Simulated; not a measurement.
**Ga7P7 zinc blende off sphere (Ga7P7H20): single points with varied inputs**

Aim: run Ga7P7 zinc blende off sphere (Ga7P7H20) under a spread of inputs, and see what each costs and gives.

Method: the settings change from run to run; program: unnamed code, Gaussian basis.

**1. The relaxed structure**

The geometry comes from an earlier relaxation with PBE-D4/def2-SVP; it is a stationary point, not always the lowest conformer.

34 atoms, charge 0, spin multiplicity 1.

Atoms are counted from 1 here; the program's logs count them from 0.

Bond lengths: Ga1–P9 2.466 Å, Ga1–P10 2.402 Å, Ga1–H15 1.582 Å, Ga1–H16 1.582 Å, Ga2–P8 2.387 Å, Ga2–P11 2.387 Å, Ga2–P12 2.387 Å, Ga2–H17 1.572 Å, Ga3–P9 2.360 Å, Ga3–P11 2.458 Å, Ga3–P13 2.360 Å, Ga3–H18 1.574 Å, Ga4–P8 2.459 Å, Ga4–P9 2.360 Å, Ga4–P14 2.360 Å, Ga4–H19 1.574 Å, Ga5–P10 2.402 Å, Ga5–P14 2.466 Å and more. Angles: P9–Ga1–P10 97.0°, P9–Ga1–H15 104.8°, P9–Ga1–H16 104.8°, P10–Ga1–H15 111.1°, P10–Ga1–H16 111.1°, H15–Ga1–H16 124.0°, P8–Ga2–P11 100.1°, P8–Ga2–P12 100.0°, P8–Ga2–H17 117.8°, P11–Ga2–P12 100.0°, P11–Ga2–H17 117.8°, P12–Ga2–H17 117.8°, P9–Ga3–P11 105.5°, P9–Ga3–P13 104.7°, P9–Ga3–H18 117.5°, P11–Ga3–P13 105.3°, P11–Ga3–H18 105.2°, P13–Ga3–H18 117.5° and more.

Geometry (Å):

```xyz
34
charge 0, multiplicity 1
Ga    0.7272   -3.6136    0.7270
Ga   -2.2094    2.2123   -2.2071
Ga    0.7901   -0.7959   -2.0470
Ga   -2.0485   -0.7939    0.7954
Ga    0.7307   -0.7330    3.6107
Ga    0.7947    2.0444    0.7954
Ga    3.6117   -0.7297    0.7261
P    -3.2917    0.7088   -0.7015
P    -0.6135   -2.0331   -0.6093
P     1.9679   -1.9698    1.9640
P    -0.7057    0.7075   -3.2905
P    -0.7013    3.2923   -0.7041
P     2.0300    0.6079   -0.6114
P    -0.6093    0.6078    2.0333
H     1.6490   -4.3512   -0.3256
H    -0.3217   -4.3510    1.6532
H    -3.1167    3.1208   -3.1138
H     1.5839   -1.5912   -3.1489
H    -3.1509   -1.5874    1.5903
H    -0.3194   -1.6580    4.3479
H     1.6553    0.3168    4.3487
H     1.5917    3.1441    1.5906
H     4.3506   -1.6525   -0.3246
H     4.3473    0.3215    1.6510
H    -4.2376   -0.0241   -1.4876
H    -4.2299    1.4987    0.0373
H    -1.4772   -2.7841   -1.4716
H     2.7968   -2.7985    2.7912
H    -1.4920   -0.0237   -4.2376
H     0.0346    1.4976   -4.2274
H     0.0391    4.2287   -1.4945
H    -1.4850    4.2398    0.0293
H     2.7797    1.4712   -1.4753
H    -1.4706    1.4706    2.7864
```

**2. wPBEh/6-31G***

Set apart from the defaults: charge +1, multiplicity 2, restricted open-shell orbitals.

in.yaml

```yaml
crystal:
  periodic: [false, false, false]
  atoms:
    - {symbol: Ga, position_ang: [0.727166, -3.613647, 0.727023]}
    - {symbol: Ga, position_ang: [-2.209384, 2.212315, -2.207140]}
    - {symbol: Ga, position_ang: [0.790142, -0.795947, -2.046958]}
    - {symbol: Ga, position_ang: [-2.048467, -0.793878, 0.795422]}
    - {symbol: Ga, position_ang: [0.730676, -0.732988, 3.610727]}
    - {symbol: Ga, position_ang: [0.794747, 2.044428, 0.795426]}
    - {symbol: Ga, position_ang: [3.611664, -0.729736, 0.726119]}
    - {symbol: P, position_ang: [-3.291744, 0.708803, -0.701468]}
    - {symbol: P, position_ang: [-0.613538, -2.033086, -0.609350]}
    - {symbol: P, position_ang: [1.967896, -1.969751, 1.964031]}
    - {symbol: P, position_ang: [-0.705677, 0.707480, -3.290518]}
    - {symbol: P, position_ang: [-0.701348, 3.292262, -0.704136]}
    - {symbol: P, position_ang: [2.029994, 0.607914, -0.611436]}
    - {symbol: P, position_ang: [-0.609275, 0.607755, 2.033307]}
    - {symbol: H, position_ang: [1.649027, -4.351176, -0.325575]}
    - {symbol: H, position_ang: [-0.321677, -4.351035, 1.653224]}
    - {symbol: H, position_ang: [-3.116683, 3.120765, -3.113846]}
    - {symbol: H, position_ang: [1.583945, -1.591196, -3.148934]}
    - {symbol: H, position_ang: [-3.150874, -1.587422, 1.590309]}
    - {symbol: H, position_ang: [-0.319381, -1.658000, 4.347876]}
    - {symbol: H, position_ang: [1.655331, 0.316837, 4.348683]}
    - {symbol: H, position_ang: [1.591704, 3.144148, 1.590626]}
    - {symbol: H, position_ang: [4.350599, -1.652504, -0.324618]}
    - {symbol: H, position_ang: [4.347344, 0.321476, 1.651031]}
    - {symbol: H, position_ang: [-4.237606, -0.024148, -1.487630]}
    - {symbol: H, position_ang: [-4.229935, 1.498658, 0.037338]}
    - {symbol: H, position_ang: [-1.477189, -2.784055, -1.471642]}
    - {symbol: H, position_ang: [2.796781, -2.798522, 2.791191]}
    - {symbol: H, position_ang: [-1.492029, -0.023654, -4.237618]}
    - {symbol: H, position_ang: [0.034594, 1.497569, -4.227363]}
    - {symbol: H, position_ang: [0.039103, 4.228743, -1.494480]}
    - {symbol: H, position_ang: [-1.485033, 4.239828, 0.029266]}
    - {symbol: H, position_ang: [2.779687, 1.471181, -1.475258]}
    - {symbol: H, position_ang: [-1.470571, 1.470583, 2.786361]}
basis:
  gaussian: {orbitals: "6-31G*"}
total_charge: 1
magnetization: {spin_polarized: false, initial_magnetization: 1}
hamiltonian: {xc: {name: wPBEh}}
scf: {omitted_lower_state_checks: [starts]}
output: {forces: true}
```

The run is started by

```bash
$ dft run in.yaml --threads 2 --pin off --events-out ev --progress --plain --max-ram 32768MiB --backend cuda --devices 0, --max-vram 18GiB
```

Output:

```text
Functional definition: wPBEh
  name "wPBEh"
  cite "Heyd, Scuseria & Ernzerhof, J. Chem. Phys. 118, 8207 (2003) doi:10.1063/1.1564060"
  cite "Krukau, Vydrov, Izmaylov & Scuseria, J. Chem. Phys. 125, 224106 (2006) doi:10.1063/1.2404663"
  cite "Heyd & Scuseria, J. Chem. Phys. 120, 7274 (2004) doi:10.1063/1.1668634"
  cite "Ernzerhof & Perdew, J. Chem. Phys. 109, 3313 (1998) doi:10.1063/1.476928"
  cite "Perdew, Burke & Ernzerhof, Phys. Rev. Lett. 77, 3865 (1996) doi:10.1103/PhysRevLett.77.3865"
  parent pbe
  parameter a = 0.25
  parameter omega = 0.11/bohr
  exchange = wpbe_x - a*pbe_x_sr(omega) + a*exact_x_sr(omega)
  correlation = pbe_c
these checks for a lower state are left out or cut short: starts
3972 factors; integrals over basis functions are off by at most 5.2e-4 eV
318 factors; integrals over basis functions are off by at most 2.0e-7 eV
mean field evaluation 1: about -431859.4052 eV, gradient 5.9e1 eV
mean field evaluation 2: about -431859.6471 eV, gradient 5.9e1 eV
mean field evaluation 4: about -431864.9945 eV, gradient 2.2e1 eV
mean field evaluation 8: about -431866.5240 eV, gradient 9.4e0 eV
mean field evaluation 16: about -431867.3164 eV, gradient 1.1e0 eV
mean field evaluation 32: about -431867.3251 eV, gradient 1.1e-4 eV
mean field -431867.32514183 eV, -15870.8314687755 hartree, gradient 3.0e-6 eV, S^2 0.750000; 0 other end points of the search recorded, 0 dependent functions left out
the calculation of the forces begins
reference -431867.32526396 eV, -15870.8314732636 hartree; 171, 170 occupied and 247, 248 virtual orbitals, 3972 factors
Total energy: -431867.32526396 eV, -15870.8314732636 hartree
Atom 0 at     0.727166    -3.613647     0.727023 Å, force    -0.338812     0.377309    -0.314344 eV/Å
Atom 1 at    -2.209384     2.212315    -2.207140 Å, force    -0.055939     0.050811    -0.057105 eV/Å
Atom 2 at     0.790142    -0.795947    -2.046958 Å, force    -0.066514     0.087864    -0.379784 eV/Å
Atom 3 at    -2.048467    -0.793878     0.795422 Å, force    -0.380504     0.084875    -0.066771 eV/Å
Atom 4 at     0.730676    -0.732988     3.610727 Å, force    -0.396720     1.460675     0.480034 eV/Å
Atom 5 at     0.794747     2.044428     0.795426 Å, force    -0.008263     0.440852    -0.012673 eV/Å
Atom 6 at     3.611664    -0.729736     0.726119 Å, force     0.467086     1.465921    -0.369630 eV/Å
Atom 7 at    -3.291744     0.708803    -0.701468 Å, force    -0.628255     0.053506    -0.042443 eV/Å
Atom 8 at    -0.613538    -2.033086    -0.609350 Å, force    -0.108643    -0.401840    -0.110552 eV/Å
Atom 9 at     1.967896    -1.969751     1.964031 Å, force     0.257636    -1.813830     0.225863 eV/Å
Atom 10 at    -0.705677     0.707480    -3.290518 Å, force    -0.042829     0.053154    -0.628376 eV/Å
Atom 11 at    -0.701348     3.292262    -0.704136 Å, force    -0.055841     0.622550    -0.058021 eV/Å
Atom 12 at     2.029994     0.607914    -0.611436 Å, force     0.355017     0.005544    -0.143141 eV/Å
Atom 13 at    -0.609275     0.607755     2.033307 Å, force    -0.141511     0.006965     0.356863 eV/Å
Atom 14 at     1.649027    -4.351176    -0.325575 Å, force     0.060841    -0.013417     0.178164 eV/Å
Atom 15 at    -0.321677    -4.351035     1.653224 Å, force     0.177977    -0.015887     0.051073 eV/Å
Atom 16 at    -3.116683     3.120765    -3.113846 Å, force     0.130961    -0.129753     0.131224 eV/Å
Atom 17 at     1.583945    -1.591196    -3.148934 Å, force    -0.052374     0.041201     0.187805 eV/Å
Atom 18 at    -3.150874    -1.587422     1.590309 Å, force     0.187890     0.041042    -0.052474 eV/Å
Atom 19 at    -0.319381    -1.658000     4.347876 Å, force     0.193991    -0.373975    -0.312231 eV/Å
Atom 20 at     1.655331     0.316837     4.348683 Å, force     0.044210    -0.277123    -0.206890 eV/Å
Atom 21 at     1.591704     3.144148     1.590626 Å, force    -0.055051    -0.193396    -0.054319 eV/Å
Atom 22 at     4.350599    -1.652504    -0.324618 Å, force    -0.308677    -0.376821     0.192296 eV/Å
Atom 23 at     4.347344     0.321476     1.651031 Å, force    -0.200350    -0.278929     0.035316 eV/Å
Atom 24 at    -4.237606    -0.024148    -1.487630 Å, force     0.296831     0.146859     0.243311 eV/Å
Atom 25 at    -4.229935     1.498658     0.037338 Å, force     0.291240    -0.241928    -0.151625 eV/Å
Atom 26 at    -1.477189    -2.784055    -1.471642 Å, force     0.260216     0.131615     0.261172 eV/Å
Atom 27 at     2.796781    -2.798522     2.791191 Å, force    -0.192522     0.202304    -0.193512 eV/Å
Atom 28 at    -1.492029    -0.023654    -4.237618 Å, force     0.243005     0.146302     0.297169 eV/Å
Atom 29 at     0.034594     1.497569    -4.227363 Å, force    -0.152399    -0.242071     0.290604 eV/Å
Atom 30 at     0.039103     4.228743    -1.494480 Å, force    -0.147028    -0.293951     0.247342 eV/Å
Atom 31 at    -1.485033     4.239828     0.029266 Å, force     0.245420    -0.297682    -0.144211 eV/Å
Atom 32 at     2.779687     1.471181    -1.475258 Å, force    -0.141960    -0.234499     0.263226 eV/Å
Atom 33 at    -1.470571     1.470583     2.786361 Å, force     0.261873    -0.234247    -0.143359 eV/Å
Dipole moment:    -0.666862     0.614854    -0.665165 e Å
Checks for a lower state left out: starts
```

It took 33 s on 1 × H100 (card shared with other runs) with 2 threads of AMD EPYC 7R13, shared host; peak host memory 3.5 GiB.

Largest force 1.846 eV/Å.

**3. HSE06/cc-pVTZ**

Set apart from the defaults: density fitting with def2-universal-jkfit, D4 dispersion.

in.yaml: that of step 2 with these lines changed.

```diff
@@ -38,7 +38,4 @@
 basis:
-  gaussian: {orbitals: "6-31G*"}
-total_charge: 1
-magnetization: {spin_polarized: false, initial_magnetization: 1}
-hamiltonian: {xc: {name: wPBEh}}
-scf: {omitted_lower_state_checks: [starts]}
+  gaussian: {orbitals: cc-pVTZ, fitting: {mean_field: def2-universal-jkfit}}
+hamiltonian: {xc: {name: HSE06}, dispersion: d4}
 output: {forces: true}
```

The command is unchanged.

Output:

```text
Functional definition: HSE06
  name "HSE06"
  cite "Heyd, Scuseria & Ernzerhof, J. Chem. Phys. 118, 8207 (2003) doi:10.1063/1.1564060"
  cite "Krukau, Vydrov, Izmaylov & Scuseria, J. Chem. Phys. 125, 224106 (2006) doi:10.1063/1.2404663"
  cite "Heyd & Scuseria, J. Chem. Phys. 120, 7274 (2004) doi:10.1063/1.1668634"
  cite "Ernzerhof & Perdew, J. Chem. Phys. 109, 3313 (1998) doi:10.1063/1.476928"
  cite "Perdew, Burke & Ernzerhof, Phys. Rev. Lett. 77, 3865 (1996) doi:10.1103/PhysRevLett.77.3865"
  parent pbe
  parameter a = 0.25
  parameter omega = 0.11/bohr
  # The whole range is PBE's own exchange, as in plane waves. The composition of these papers is wPBEh.
  exchange = pbe_x - a*pbe_x_sr(omega) + a*exact_x_sr(omega)
  correlation = pbe_c
3118 factors; integrals over basis functions are off by at most 1.1e0 eV
3118 factors; integrals over basis functions are off by at most 1.8e-7 eV
mean field evaluation 1: about -431931.1680 eV, gradient 5.5e1 eV
mean field evaluation 2: about -431930.6191 eV, gradient 6.0e1 eV
mean field evaluation 4: about -431936.6700 eV, gradient 4.7e0 eV
mean field evaluation 8: about -431936.7328 eV, gradient 2.7e-1 eV
mean field evaluation 16: about -431936.7331 eV, gradient 2.1e-5 eV
mean field -431936.73305274 eV, -15873.3821624549 hartree, gradient 2.1e-5 eV, S^2 0.000000; 0 other end points of the search recorded, 0 dependent functions left out
the calculation of the forces begins
reference -431936.73315595 eV, -15873.3821662479 hartree; 171, 171 occupied and 648, 648 virtual orbitals, 3118 factors
Total energy: -431938.96516259 eV, -15873.4641909791 hartree
Atom 0 at     0.727166    -3.613647     0.727023 Å, force     0.016517    -0.011043     0.016511 eV/Å
Atom 1 at    -2.209384     2.212315    -2.207140 Å, force     0.000471     0.000733    -0.000561 eV/Å
Atom 2 at     0.790142    -0.795947    -2.046958 Å, force     0.027747    -0.026393     0.007481 eV/Å
Atom 3 at    -2.048467    -0.793878     0.795422 Å, force     0.008063    -0.027285     0.027346 eV/Å
Atom 4 at     0.730676    -0.732988     3.610727 Å, force     0.016203    -0.015985     0.011173 eV/Å
Atom 5 at     0.794747     2.044428     0.795426 Å, force     0.028004    -0.007706     0.026438 eV/Å
Atom 6 at     3.611664    -0.729736     0.726119 Å, force     0.011145    -0.015814     0.015795 eV/Å
Atom 7 at    -3.291744     0.708803    -0.701468 Å, force    -0.493760     0.033169    -0.031133 eV/Å
Atom 8 at    -0.613538    -2.033086    -0.609350 Å, force    -0.204558    -0.151900    -0.204600 eV/Å
Atom 9 at     1.967896    -1.969751     1.964031 Å, force     0.193801    -0.194017     0.194041 eV/Å
Atom 10 at    -0.705677     0.707480    -3.290518 Å, force    -0.031074     0.033714    -0.493691 eV/Å
Atom 11 at    -0.701348     3.292262    -0.704136 Å, force    -0.030281     0.493654    -0.033164 eV/Å
Atom 12 at     2.029994     0.607914    -0.611436 Å, force     0.151661     0.204495    -0.204173 eV/Å
Atom 13 at    -0.609275     0.607755     2.033307 Å, force    -0.204019     0.204700     0.152400 eV/Å
Atom 14 at     1.649027    -4.351176    -0.325575 Å, force    -0.097324     0.061816     0.103698 eV/Å
Atom 15 at    -0.321677    -4.351035     1.653224 Å, force     0.103136     0.061481    -0.097980 eV/Å
Atom 16 at    -3.116683     3.120765    -3.113846 Å, force     0.097876    -0.098133     0.098092 eV/Å
Atom 17 at     1.583945    -1.591196    -3.148934 Å, force    -0.081255     0.081433     0.110064 eV/Å
Atom 18 at    -3.150874    -1.587422     1.590309 Å, force     0.110046     0.081091    -0.081228 eV/Å
Atom 19 at    -0.319381    -1.658000     4.347876 Å, force     0.103273     0.097611    -0.061467 eV/Å
Atom 20 at     1.655331     0.316837     4.348683 Å, force    -0.097560    -0.103476    -0.061700 eV/Å
Atom 21 at     1.591704     3.144148     1.590626 Å, force    -0.081668    -0.109771    -0.081395 eV/Å
Atom 22 at     4.350599    -1.652504    -0.324618 Å, force    -0.061814     0.097005     0.103725 eV/Å
Atom 23 at     4.347344     0.321476     1.651031 Å, force    -0.061004    -0.103868    -0.097433 eV/Å
Atom 24 at    -4.237606    -0.024148    -1.487630 Å, force     0.254438     0.175839     0.196522 eV/Å
Atom 25 at    -4.229935     1.498658     0.037338 Å, force     0.252364    -0.197608    -0.177478 eV/Å
Atom 26 at    -1.477189    -2.784055    -1.471642 Å, force     0.211358     0.188945     0.211164 eV/Å
Atom 27 at     2.796781    -2.798522     2.791191 Å, force    -0.200217     0.199714    -0.199544 eV/Å
Atom 28 at    -1.492029    -0.023654    -4.237618 Å, force     0.196415     0.175098     0.254803 eV/Å
Atom 29 at     0.034594     1.497569    -4.227363 Å, force    -0.178112    -0.197861     0.251925 eV/Å
Atom 30 at     0.039103     4.228743    -1.494480 Å, force    -0.178214    -0.251788     0.197859 eV/Å
Atom 31 at    -1.485033     4.239828     0.029266 Å, force     0.195848    -0.255044    -0.175714 eV/Å
Atom 32 at     2.779687     1.471181    -1.475258 Å, force    -0.188226    -0.211548     0.211613 eV/Å
Atom 33 at    -1.470571     1.470583     2.786361 Å, force     0.210719    -0.211257    -0.189389 eV/Å
Dipole moment:    -1.423944     1.425533    -1.422444 e Å
```

Wall time 25 s (1 × H100 (card shared with other runs) with 2 threads of AMD EPYC 7R13, shared host); peak host memory 2.7 GiB.

Largest force 0.496 eV/Å, dipole 11.85 D.

(Continued in part 2 of 2.)
